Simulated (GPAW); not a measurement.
**Ti2AlGe3: band structure with r2SCAN**

Crystal: Ti2AlGe3.

```
CELL_PARAMETERS angstrom
3.67442 0.00000 0.00000
0.00000 1.83700 7.02927
0.00000 -1.83700 7.02927
ATOMIC_POSITIONS crystal
Ge 0.50000 0.43334 0.43334
Ge 0.00000 0.56643 0.56643
Ge 0.00000 0.24856 0.24856
Ti 0.50000 0.09901 0.09901
Ti 0.00000 0.90139 0.90139
Al 0.50000 0.75126 0.75126
```

The cell comes from a database or a generator and needn't be the stable form of this composition.

```
Program             : GPAW 26.7.0
Task                : band structure
Functional          : r2SCAN
Potentials or basis : GPAW PAW data sets (gpaw-data 1.2.1)
Cutoff              : 600 eV
Basis               : pw
k mesh              : 5 × 5 × 5
Occupations         : fermi-dirac, width 0.05 eV
Spin                : no spin polarisation
Maxiter             : 150
Band path           : GXSRAZGYX1A1TY,ZT
Band points         : 100
```

```yaml
Pressure: -0.1 GPa
Largest_force: 0.089 eV/Å
Band_gap_along_the_path: none (metal or under the smearing width)
```

Forces on the atoms (eV/Å):
```
Ge   0.000  0.000  0.028
Ge   0.000  0.000 -0.007
Ge   0.000  0.000  0.024
Ti   0.000  0.000  0.089
Ti   0.000  0.000 -0.084
Al   0.000  0.000 -0.048
```

Stress tensor (GPa, compression positive):
```
-0.19  0.00  0.00
 0.00  0.70  0.00
 0.00  0.00 -0.93
```

Levels at the corners of the path, in eV from the Fermi level:
```
point  band 15  band 16  band 17  band 18  band 19  band 20  band 21  band 22  band 23  band 24
    Γ    -1.88    -1.71    -1.59    -1.56    -1.34     0.81     1.08     1.26     1.51     1.92
    X    -2.80    -2.79    -1.22    -0.38    -0.09     0.15     0.53     1.56     1.64     2.12
    S    -2.82    -2.23    -1.19    -0.60    -0.13     0.20     0.57     1.57     1.75     1.96
    R    -3.92    -3.70    -2.83    -2.62    -2.03    -1.36     1.92     1.98     2.03     2.05
    A    -3.64    -3.24    -3.11    -2.95    -1.90    -1.29     1.97     1.99     2.06     2.09
    Z    -2.14    -1.97    -1.19    -1.13     0.36     0.79     1.56     1.81     1.87     2.02
    Γ    -1.88    -1.71    -1.59    -1.56    -1.34     0.81     1.08     1.26     1.51     1.92
    Y    -1.80    -1.73    -1.57    -1.55    -0.55     0.78     0.97     0.97     1.12     2.14
   X1    -2.80    -2.79    -1.22    -0.38    -0.09     0.15     0.53     1.56     1.64     2.12
   A1    -3.64    -3.24    -3.11    -2.95    -1.90    -1.29     1.97     1.99     2.06     2.09
    T    -3.08    -2.33    -1.97    -1.90    -0.27     0.50     0.82     1.50     1.88     1.90
    Y    -1.80    -1.73    -1.57    -1.55    -0.55     0.78     0.97     0.97     1.12     2.14
    Z    -2.14    -1.97    -1.19    -1.13     0.36     0.79     1.56     1.81     1.87     2.02
    T    -3.08    -2.33    -1.97    -1.90    -0.27     0.50     0.82     1.50     1.88     1.90
```

Run time: 23 min on 1 thread of Arm Neoverse V1 (shared host), peak memory 0.85 GiB.

Caveat: the PAW data sets were made with another functional, which shifts forces and pressure a little; the program warned that so skewed a cell can give wrong results.
